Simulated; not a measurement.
# C2H2F4O: one molecule under many settings

How do the results and run time of C2H2F4O respond when the settings are drawn wide?

Computed with an electronic-structure code, Gaussian basis. Level: the settings change from run to run.

### Step 1. The molecule

An earlier PBE0-D4 in a triple-zeta def2 set relaxation fixed the geometry.

SMILES `FCOC(F)(F)F`, 9 atoms, charge 0, spin multiplicity 1.

Atoms are counted from 1 here; the program's logs count them from 0.

Bond lengths: F1–C2 1.359 Å, C2–O3 1.398 Å, C2–H8 1.093 Å, C2–H9 1.089 Å, O3–C4 1.351 Å, C4–F5 1.339 Å, C4–F6 1.319 Å, C4–F7 1.331 Å. Angles: F1–C2–O3 110.2°, F1–C2–H8 108.6°, F1–C2–H9 108.7°, O3–C2–H8 111.3°, O3–C2–H9 105.9°, H8–C2–H9 112.1°, C2–O3–C4 116.9°, O3–C4–F5 111.7°, O3–C4–F6 107.8°, O3–C4–F7 112.8°, F5–C4–F6 108.5°, F5–C4–F7 107.0°, F6–C4–F7 109.0°.

### Step 2. B3LYP5/6-31G*

Set apart from the defaults: atoms shaken by 0.15 Å, a point charge of -1.00 e beside it.

in.yaml reads:

```yaml
crystal:
  periodic: [false, false, false]
  atoms:
    - {symbol: F, position_ang: [0.137571, -1.924286, 0.834387]}
    - {symbol: C, position_ang: [-0.076710, -0.965052, -0.478574]}
    - {symbol: O, position_ang: [-1.063008, 0.020258, 0.006729]}
    - {symbol: C, position_ang: [0.116646, 1.142045, 0.318188]}
    - {symbol: F, position_ang: [0.891410, 1.338108, -0.545738]}
    - {symbol: F, position_ang: [-0.615943, 2.035469, 0.539436]}
    - {symbol: F, position_ang: [1.094592, 0.776663, 1.375389]}
    - {symbol: H, position_ang: [0.722943, -0.834360, -1.025612]}
    - {symbol: H, position_ang: [-0.506623, -1.852204, -1.129235]}
basis:
  gaussian: {orbitals: "6-31G*", point_charges: [{charge: -1.00, position_ang: [4.332, -0.628, 0.399]}]}
hamiltonian: {xc: {name: B3LYP5}}
output: {forces: true}
```

Started as:

```bash
> dft run in.yaml --threads 4 --pin off --events-out ev --progress --plain --max-ram 10444MiB
```

What it wrote, shortened:

```text
Functional definition: B3LYP5
  name "B3LYP5"
  cite "Stephens, Devlin, Chabalowski & Frisch, J. Phys. Chem. 98, 11623 (1994) doi:10.1021/j100096a001"
  cite "Becke, Phys. Rev. A 38, 3098 (1988) doi:10.1103/PhysRevA.38.3098"
  cite "Lee, Yang & Parr, Phys. Rev. B 37, 785 (1988) doi:10.1103/PhysRevB.37.785"
  cite "Vosko, Wilk & Nusair, Can. J. Phys. 58, 1200 (1980) doi:10.1139/p80-159"
[...]
984 factors; integrals over basis functions are off by at most 1.1e-3 eV
[...]
mean field -15009.55065676 eV, -551.5908127971 hartree, gradient 7.3e-5 eV, S^2 0.000000; 0 other end points of the search recorded, 0 dependent functions left out
[...]
reference -15009.55079111 eV, -551.5908177342 hartree; 29, 29 occupied and 80, 80 virtual orbitals, 984 factors
Total energy: -15009.55079111 eV, -551.5908177342 hartree
Atom 0 at     0.137571    -1.924286     0.834387 Å, force     0.237781     2.567564    -3.135142 eV/Å
Atom 1 at    -0.076710    -0.965052    -0.478574 Å, force    -8.524401    -7.253914     4.965580 eV/Å
Atom 2 at    -1.063008     0.020258     0.006729 Å, force     7.402617    -0.511738    -1.636967 eV/Å
Atom 3 at     0.116646     1.142045     0.318188 Å, force    -0.069145    -9.836233     6.666368 eV/Å
Atom 4 at     0.891410     1.338108    -0.545738 Å, force     5.402859     1.547363    -8.886396 eV/Å
Atom 5 at    -0.615943     2.035469     0.539436 Å, force    -5.453394     8.606838     3.234939 eV/Å
Atom 6 at     1.094592     0.776663     1.375389 Å, force    -3.640750     0.365316    -0.768825 eV/Å
Atom 7 at     0.722943    -0.834360    -1.025612 Å, force     5.174645     2.411952    -1.505847 eV/Å
Atom 8 at    -0.506623    -1.852204    -1.129235 Å, force    -0.495725     2.040545     1.205642 eV/Å
Dipole moment:     0.293844     0.444395    -0.611417 e Å
```

Run time: 1.4 s. Hardware: 4 threads of Arm Neoverse V1, shared host.

Largest force 12.245 eV/Å, dipole 3.90 D.

### Step 3. BLYP/x2c-TZVPPall

Options: a grid of angular degree 47, D3(BJ) with three-body dispersion.

in.yaml reads:

```yaml
crystal:
  periodic: [false, false, false]
  atoms:
    - {symbol: F, position_ang: [0.115654, -1.909860, 0.662921]}
    - {symbol: C, position_ang: [-0.131802, -1.120252, -0.414898]}
    - {symbol: O, position_ang: [-0.770432, 0.057295, -0.015405]}
    - {symbol: C, position_ang: [0.022280, 1.090456, 0.344335]}
    - {symbol: F, position_ang: [0.778741, 1.513560, -0.675956]}
    - {symbol: F, position_ang: [-0.758125, 2.082082, 0.727115]}
    - {symbol: F, position_ang: [0.850548, 0.781889, 1.339948]}
    - {symbol: H, position_ang: [0.815864, -0.907210, -0.915208]}
    - {symbol: H, position_ang: [-0.834228, -1.634261, -1.070051]}
basis:
  gaussian: {orbitals: x2c-TZVPPall, final_grid: {core_spheres: 20, valence_spheres: 16, degree: 47}}
hamiltonian: {xc: {name: BLYP}, dispersion: d3bjatm}
output: {forces: true}
```

Same command.

What it wrote, shortened:

```text
Functional definition: BLYP
  name "BLYP"
  cite "Becke, Phys. Rev. A 38, 3098 (1988) doi:10.1103/PhysRevA.38.3098"
  cite "Lee, Yang & Parr, Phys. Rev. B 37, 785 (1988) doi:10.1103/PhysRevB.37.785"
[...]
1253 factors; their error is unknown
[...]
mean field -15037.85252831 eV, -552.6308873930 hartree, gradient 4.6e-5 eV, S^2 0.000000; 0 other end points of the search recorded, 0 dependent functions left out
[...]
reference -15037.85281305 eV, -552.6308978568 hartree; 29, 29 occupied and 216, 216 virtual orbitals, 1253 factors
Total energy: -15038.13460226 eV, -552.6412534194 hartree
Relativity: scalar
Atom 0 at     0.115654    -1.909860     0.662921 Å, force     0.235046    -0.742236     0.903358 eV/Å
Atom 1 at    -0.131802    -1.120252    -0.414898 Å, force     0.094148    -0.115405    -0.912085 eV/Å
Atom 2 at    -0.770432     0.057295    -0.015405 Å, force    -1.019718    -0.104647    -0.103618 eV/Å
Atom 3 at     0.022280     1.090456     0.344335 Å, force    -0.186982    -0.179213    -0.055628 eV/Å
Atom 4 at     0.778741     1.513560    -0.675956 Å, force     0.811479     0.469918    -1.102718 eV/Å
Atom 5 at    -0.758125     2.082082     0.727115 Å, force    -0.860056     1.061172     0.413994 eV/Å
Atom 6 at     0.850548     0.781889     1.339948 Å, force     0.895849    -0.325233     1.092020 eV/Å
Atom 7 at     0.815864    -0.907210    -0.915208 Å, force     0.134964     0.015448    -0.104653 eV/Å
Atom 8 at    -0.834228    -1.634261    -1.070051 Å, force    -0.104730    -0.079803    -0.130670 eV/Å
Dipole moment:     0.010229    -0.173087    -0.358357 e Å
```

It took 3.7 s on 4 threads of Arm Neoverse V1, shared host; peak memory 0.33 GiB.

Largest force 1.449 eV/Å, dipole 1.91 D.

### Step 4. wB97/aug-cc-pVDZ

Set apart from the defaults: charge -1, multiplicity 2.

Changes to in.yaml since step 3:

```diff
@@ -13,4 +13,6 @@
 basis:
-  gaussian: {orbitals: x2c-TZVPPall, final_grid: {core_spheres: 20, valence_spheres: 16, degree: 47}}
-hamiltonian: {xc: {name: BLYP}, dispersion: d3bjatm}
+  gaussian: {orbitals: aug-cc-pVDZ}
+total_charge: -1
+magnetization: {spin_polarized: true, initial_magnetization: 1}
+hamiltonian: {xc: {name: wB97}}
 output: {forces: true}
```

The command is unchanged.

What it wrote, shortened:

```text
Functional definition: wB97
  name "wB97"
  cite "Chai & Head-Gordon, J. Chem. Phys. 128, 084106 (2008) doi:10.1063/1.2834918"
  cite "Becke, J. Chem. Phys. 107, 8554 (1997) doi:10.1063/1.475007"
[...]
  # The coefficients of nought are those of the uniform gas.
[...]
      + integral(e_c_pw_opposite_spin*poly(b97_u_opposite, 1, cos1, cos2, cos3, cos4))
1495 factors; their error is unknown
703 factors; integrals over basis functions are off by at most 6.6e-6 eV
[...]
mean field -15020.26710258 eV, -551.9846349173 hartree, gradient 9.7e-6 eV, S^2 0.750378; 6 other end points of the search recorded, 0 dependent functions left out
[...]
reference -15020.26710551 eV, -551.9846350246 hartree; 30, 29 occupied and 149, 150 virtual orbitals, 1495 factors
Total energy: -15020.26710551 eV, -551.9846350246 hartree
Atom 0 at     0.115654    -1.909860     0.662921 Å, force     0.193040    -0.450479     0.944896 eV/Å
Atom 1 at    -0.131802    -1.120252    -0.414898 Å, force    -0.068646    -0.024587    -0.872136 eV/Å
Atom 2 at    -0.770432     0.057295    -0.015405 Å, force    -0.387118     0.512853     0.341312 eV/Å
Atom 3 at     0.022280     1.090456     0.344335 Å, force    -0.450618    -1.142205    -0.685260 eV/Å
Atom 4 at     0.778741     1.513560    -0.675956 Å, force     0.521996     0.411175    -0.545473 eV/Å
Atom 5 at    -0.758125     2.082082     0.727115 Å, force    -0.611043     0.969973     0.410809 eV/Å
Atom 6 at     0.850548     0.781889     1.339948 Å, force     0.674029    -0.124351     0.852054 eV/Å
Atom 7 at     0.815864    -0.907210    -0.915208 Å, force     0.208861     0.027166    -0.180877 eV/Å
Atom 8 at    -0.834228    -1.634261    -1.070051 Å, force    -0.080502    -0.179545    -0.265326 eV/Å
Dipole moment:     0.580959     2.110226     1.859382 e Å
```

Run time: 34 s. Hardware: 4 threads of Arm Neoverse V1, shared host; peak memory 0.89 GiB.

Largest force 1.406 eV/Å, ⟨S²⟩ 0.750.

### Step 5. PBEsol/aug-cc-pVDZ

This run has charge +1, multiplicity 2, the search for lower states set to full.

Changes to in.yaml since step 4:

```diff
@@ -14,5 +14,5 @@
   gaussian: {orbitals: aug-cc-pVDZ}
-total_charge: -1
+total_charge: 1
 magnetization: {spin_polarized: true, initial_magnetization: 1}
-hamiltonian: {xc: {name: wB97}}
-output: {forces: true}
+hamiltonian: {xc: {name: PBEsol}}
+scf: {lower_state_search: full}
```

Same command.

What it wrote, shortened:

```text
Functional definition: PBEsol
  name "PBEsol"
  cite "Perdew et al., Phys. Rev. Lett. 100, 136406 (2008) doi:10.1103/PhysRevLett.100.136406"
  cite "Perdew, Burke & Ernzerhof, Phys. Rev. Lett. 77, 3865 (1996) doi:10.1103/PhysRevLett.77.3865"
  parent pbesol
[...]
1495 factors; their error is unknown
[...]
mean field -14949.38040777 eV, -549.3795969317 hartree, gradient 1.7e-5 eV, S^2 0.751122; 12 other end points of the search recorded, 0 dependent functions left out
reference -14949.38045525 eV, -549.3795986763 hartree; 29, 28 occupied and 150, 151 virtual orbitals, 1495 factors
Total energy: -14949.38045525 eV, -549.3795986763 hartree
```

Run time: 21 s. Hardware: 4 threads of Arm Neoverse V1, shared host; peak memory 0.63 GiB.

⟨S²⟩ 0.751.

### Step 6. PBE0/cc-pVTZ-DK

Set apart from the defaults: D3(BJ) with three-body dispersion.

Changes to in.yaml since step 5:

```diff
@@ -13,6 +13,4 @@
 basis:
-  gaussian: {orbitals: aug-cc-pVDZ}
-total_charge: 1
-magnetization: {spin_polarized: true, initial_magnetization: 1}
-hamiltonian: {xc: {name: PBEsol}}
-scf: {lower_state_search: full}
+  gaussian: {orbitals: cc-pVTZ-DK}
+hamiltonian: {xc: {name: PBE0}, dispersion: d3bjatm}
+output: {forces: true}
```

Launched as before.

What it wrote, shortened:

```text
Functional definition: PBE0
  name "PBE0"
  cite "Adamo & Barone, J. Chem. Phys. 110, 6158 (1999) doi:10.1063/1.478522"
  cite "Perdew, Burke & Ernzerhof, Phys. Rev. Lett. 77, 3865 (1996) doi:10.1103/PhysRevLett.77.3865"
  parent pbe
[...]
1219 factors; their error is unknown
[...]
mean field -15024.00171735 eV, -552.1218794783 hartree, gradient 6.5e-5 eV, S^2 0.000000; 0 other end points of the search recorded, 0 dependent functions left out
[...]
reference -15024.00173398 eV, -552.1218800896 hartree; 29, 29 occupied and 209, 209 virtual orbitals, 1219 factors
Total energy: -15024.11472800 eV, -552.1260325433 hartree
Relativity: scalar
Atom 0 at     0.115654    -1.909860     0.662921 Å, force    -0.002887     0.021617    -0.022290 eV/Å
Atom 1 at    -0.131802    -1.120252    -0.414898 Å, force     0.040949    -0.034127     0.013999 eV/Å
Atom 2 at    -0.770432     0.057295    -0.015405 Å, force    -0.056303    -0.002807    -0.011262 eV/Å
Atom 3 at     0.022280     1.090456     0.344335 Å, force     0.038460     0.002147     0.003000 eV/Å
Atom 4 at     0.778741     1.513560    -0.675956 Å, force    -0.001855    -0.007111     0.001523 eV/Å
Atom 5 at    -0.758125     2.082082     0.727115 Å, force    -0.002564    -0.000981    -0.000668 eV/Å
Atom 6 at     0.850548     0.781889     1.339948 Å, force    -0.003918    -0.005415    -0.005089 eV/Å
Atom 7 at     0.815864    -0.907210    -0.915208 Å, force    -0.029906     0.004403     0.007930 eV/Å
Atom 8 at    -0.834228    -1.634261    -1.070051 Å, force     0.018023     0.022274     0.012856 eV/Å
Dipole moment:     0.011492    -0.179595    -0.371399 e Å
```

Run time: 3.7 s. Hardware: 4 threads of Arm Neoverse V1, shared host; peak memory 0.63 GiB.

Largest force 0.057 eV/Å, dipole 1.98 D.

(Continued in part 2 of 2.)
